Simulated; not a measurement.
# La3Pt4: structure and electronic properties, part 2 of 2

The task, for La3Pt4: relax cell and atoms and compute bands, density of states and charges.

DFT PBEsol, scalar-relativistic, plane waves, PAW.

**4. Bands, states and charges**

Contents of input.yaml:

```yaml
crystal:
  lattice:
    - [6.8655724748, 3.9638401165, 1.9226270289]
    - [-6.8655724748, 3.9638401165, 1.9226270289]
    - [0.0, -7.9276802329, 1.922627029]
  atoms:
    - { symbol: La, position: [0.0314844784, 0.407177953, 0.2842359651] }
    - { symbol: La, position: [0.2842359651, 0.0314844784, 0.407177953] }
    - { symbol: La, position: [0.407177953, 0.2842359651, 0.0314844784] }
    - { symbol: La, position: [0.9685155216, 0.592822047, 0.7157640349] }
    - { symbol: La, position: [0.7157640349, 0.9685155216, 0.592822047] }
    - { symbol: La, position: [0.592822047, 0.7157640349, 0.9685155216] }
    - { symbol: Pt, position: [0.0, 0.0, 0.0] }
    - { symbol: Pt, position: [0.5, 0.5, 0.5] }
    - { symbol: Pt, position: [0.0561054075, 0.2200947267, 0.5550345681] }
    - { symbol: Pt, position: [0.5550345681, 0.0561054075, 0.2200947267] }
    - { symbol: Pt, position: [0.2200947267, 0.5550345681, 0.0561054075] }
    - { symbol: Pt, position: [0.9438945925, 0.7799052733, 0.4449654319] }
    - { symbol: Pt, position: [0.4449654319, 0.9438945925, 0.7799052733] }
    - { symbol: Pt, position: [0.7799052733, 0.4449654319, 0.9438945925] }
basis:
  ecutwfc: 420
kpoints:
  mp_grid: { grid: [9, 9, 9] }
  band_path:
    path:
      - [[0.0, 0.0, 0.0], [0.5, 0.0, 0.0], [0.5, -0.5, 0.5], [0.20587755, -0.79412245, 0.20587755]]
      - [[0.20587755, 0.20587755, 0.20587755], [0.0, 0.0, 0.0], [0.5, -0.5, 0.0]]
    npoints: 10
hamiltonian:
  xc: pbesol
scf:
  occupations: { method: gaussian, width: 0.1 }
  n_extra_bands: 35
output:
  forces: true
  stress: true
  eigenvalues: true
  populations: true
  dos: { projected: true, de: 0.02, nscf_kmesh: { grid: [14, 14, 14] } }
  bader: false
```

Command:

```console
dft run input.yaml --threads 8 --pin off --max-ram 22528MiB --backend cpu --events-out ev --progress --plain --runs-dir out
```

The program printed (excerpt; [...] marks lines left out):

```text
Warning: RAYON_NUM_THREADS=8 ignored (pool sized by the plan → 8); use --threads N
La: projections on atomic orbitals take those of the free atom [Kr 4d10] 4f0 5s2 5p6 5d1 6s2, of charge +0.00 (hamiltonian.pseudopotentials.projection_atoms); the dataset's partial waves leave at most 1.9e-5 of an orbital's norm unspanned inside its sphere
scf.n_extra_bands = 35 over 105 filled bands (N_el = 210.0): the run solves 140 bands
[...]
Pseudopotentials: kind: paw
Pseudopotential: La, paw, valence charge 11, recommended cutoff 420 eV (normal), La.paw
Pseudopotential: Pt, paw, valence charge 18, recommended cutoff 420 eV (normal), Pt.paw
Functional definition: PBEsol
[...]
Crystal: 14 atoms, lattice volume = 313.935 Å³
Basis set: ecut = 420 eV, 6133 PW (Γ), exchange–correlation on 120×120×120 points (8 copies of the dense FFT grid, shifted against one another)
[...]
  atom   3  La     0.00056436    -0.00098821     0.00003135
  atom   4  La    -0.00057363    -0.00098285    -0.00003135
  atom   5  La     0.00113799    -0.00000536    -0.00003135
  atom   6  La    -0.00056436     0.00098821    -0.00003135
  atom   7  Pt     0.00000000     0.00000000     0.00000000
  atom   8  Pt     0.00000000     0.00000000    -0.00000000
[...]
--- Stress (GPa, compression-positive) ---
        0.000382       0.000000      -0.000000
       -0.000000       0.000382       0.000000
       -0.000000       0.000000       0.005737
  P = ⅓ Tr σ = 0.0022 GPa (0.022 kbar)
--- Band table (eV; the first three rows and the last of 125) ---
[...]
--- Löwdin populations: 14 sites ---
  site symbol       q [e]
     0     La     11.0579
     1     La     11.0579
     2     La     11.0579
     3     La     11.0579
     4     La     11.0579
     5     La     11.0579
     6     Pt     17.8157
     7     Pt     17.8788
     8     Pt     17.8990
     9     Pt     17.8990
    10     Pt     17.8990
    11     Pt     17.8990
    12     Pt     17.8990
    13     Pt     17.8990
  spilling = 0.002686 (of n_electrons = 210.000000)
```

Wall time 3.5 min (8 threads of Intel Xeon at 2.70GHz, shared host); peak memory 10 GiB.

Site by site:

```
atom  Löwdin electrons
 La1             11.06
 La2             11.06
 La3             11.06
 La4             11.06
 La5             11.06
 La6             11.06
 Pt7             17.82
 Pt8             17.88
 Pt9             17.90
Pt10             17.90
Pt11             17.90
Pt12             17.90
Pt13             17.90
Pt14             17.90
```

The Löwdin counts miss 0.56 of the 210 electrons, which the atomic orbitals do not span, so they are no charges.

bands.tsv at the labelled points (eV, zero at the Fermi level; the bands nearest the Fermi level):

| point | band 102 | band 103 | band 104 | band 105 | band 106 | band 107 | band 108 | band 109 |
| --- | --- | --- | --- | --- | --- | --- | --- | --- |
| Γ | -1.29 | -1.29 | -0.64 | 0.06 | 0.06 | 0.36 | 0.36 | 0.84 |
| L | -1.47 | -1.12 | -0.95 | -0.30 | 0.11 | 0.19 | 0.28 | 0.62 |
| T | -1.72 | -1.31 | -0.24 | -0.24 | -0.24 | 0.29 | 0.46 | 0.83 |
| P0 | -1.19 | -1.19 | -1.15 | -0.10 | -0.10 | 0.45 | 0.69 | 0.69 |
| P2 | -1.19 | -1.19 | -1.15 | -0.10 | -0.10 | 0.45 | 0.69 | 0.69 |
| Γ | -1.29 | -1.29 | -0.64 | 0.06 | 0.06 | 0.36 | 0.36 | 0.84 |
| F | -1.28 | -1.12 | -0.36 | 0.16 | 0.57 | 0.76 | 0.89 | 1.02 |

States per cell in windows of 1 eV, from dos.tsv and pdos.tsv (zero at the Fermi level):

```csv
from,to,total,La 5d,La 4f,Pt 6s,Pt 5d
-6,-5,2.85,0.39,0.01,0.92,0.78
-5,-4,18.71,3.61,0.16,2.33,11.46
-4,-3,30.68,3.01,0.42,0.86,25.10
-3,-2,26.41,2.04,0.47,0.67,22.22
-2,-1,15.08,1.96,0.32,1.48,10.53
-1,0,3.96,1.66,0.22,0.56,0.88
0,1,9.11,5.11,0.90,0.46,1.08
```

The solved bands begin to run out at 2.7 eV, so nothing above is shown.

Below -6 eV lie 112 or so more states.

**5. Outcome**

This closing draws on all 2 parts. Changes of volume or cell count from the first structure of part 1.

| quantity | value |
| --- | --- |
| relaxed cell (conventional) | a = 13.731 Å, b = 13.731 Å, c = 5.768 Å, α = 90.00°, β = 90.00°, γ = 120.00° |
| space group (0.01 Å) | R-3 (No. 148) |
| volume | 22.42 Å³/atom |
| gap | none (metal) |
| states at the Fermi level | 7.81 per eV per cell |

In words: The cell shrank by 3.9 % in volume on relaxing. Bands cross the Fermi level: a metal at this level of theory. Of the projected weight within 0.25 eV of the Fermi level, the largest part is La 5d (58 %) and Pt 5d (15 %). Spin-orbit coupling is left out, which matters for the bands of La, Pt.
